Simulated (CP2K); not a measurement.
Runs of CP2K 2026.2 on Si. The typed cell holds 1 atom: a = 2.622 Å, b = 2.745 Å, c = 2.618 Å, α = 102.53°, β = 99.83°, γ = 125.45°. This isn't the form of Si at room conditions, which is diamond.

| potentials or basis | quickstep method | MIXING ALPHA | basis sets | potentials | ADDED_MOS | gap on the mesh (eV) | pressure (GPa) |
| --- | --- | --- | --- | --- | --- | --- | --- |
| POTENTIAL_UZH Si GTH-PBE-q4; TZV2P-MOLOPT-PBE-GTH basis | GPW | 0.4 | Si TZV2P-MOLOPT-PBE-GTH-q4 | Si GTH-PBE-q4 of POTENTIAL_UZH | [8] | none | 4.6 |
| all electrons (GAPW); pob-DZVP-rev2 basis | GAPW | 0.2 | Si pob-DZVP-rev2 | Si ALL | [8] | none | 8.4 |
| POTENTIAL_UZH Si GTH-PBE-q4; TZVP-MOLOPT-PBE-GTH basis | GPW | 0.4 | Si TZVP-MOLOPT-PBE-GTH-q4 | Si GTH-PBE-q4 of POTENTIAL_UZH | [8] | none | (a) |
| GTH_POTENTIALS Si GTH-PBE-q4; SZV-MOLOPT-SR-GTH basis | GPW | 0.4 | Si SZV-MOLOPT-SR-GTH-q4 | Si GTH-PBE-q4 of GTH_POTENTIALS | [2] | none | 47.0 |
| POTENTIAL_UZH Si GTH-PBE-q4; ccGRB-D basis | GPW | 0.4 | Si ccGRB-D-q4 | Si GTH-PBE-q4 of POTENTIAL_UZH | [8] | none | 12.5 |
| GTH_POTENTIALS Si GTH-PBE-q4; TZVP-MOLOPT-GTH basis | GPW | 0.4 | Si TZVP-MOLOPT-GTH-q4 | Si GTH-PBE-q4 of GTH_POTENTIALS | [8] | none | 4.6 |
| GTH_POTENTIALS Si GTH-PBE-q4; DZVP-MOLOPT-SR-GTH basis | GPW | 0.4 | Si DZVP-MOLOPT-SR-GTH-q4 | Si GTH-PBE-q4 of GTH_POTENTIALS | [8] | none | 5.3 |
| all electrons (GAPW); pob-TZVP-rev2 basis | GAPW | 0.2 | Si pob-TZVP-rev2 | Si ALL | [8] | none | (b) |
| POTENTIAL_UZH Si GTH-PBE-q4; DZVP-MOLOPT-PBE-GTH basis | GPW | 0.4 | Si DZVP-MOLOPT-PBE-GTH-q4 | Si GTH-PBE-q4 of POTENTIAL_UZH | [8] | none | 4.3 |

Alike in all rows: task single point; level PBE; no spin polarisation; cell as given; k mesh 13 × 13 × 11; smearing fermi-dirac 0.05 eV.

Fill in the values left out.

(a) 5.0; (b) 11.5.

Caveats: the basis of atomic orbitals isn't converged, which shifts pressures, moduli and gaps; a minimal basis gives rough bond lengths, pressures and levels (some runs); the pressure on the cell as given is tens of GPa (some runs).

A gap of «none» marks a metal or a gap under the smearing width.

The runs don't all hold the same shells in valence.

Timing: 9 timed runs behind this (PBE single point) needed 22 s to 4.3 min of wall time each (median 70 s), on one thread of Arm Neoverse V1. Launch command: `OMP_NUM_THREADS=1 cp2k.psmp -i si_scf.inp -o si_scf.out`. The hosts were shared, so the times are rough.
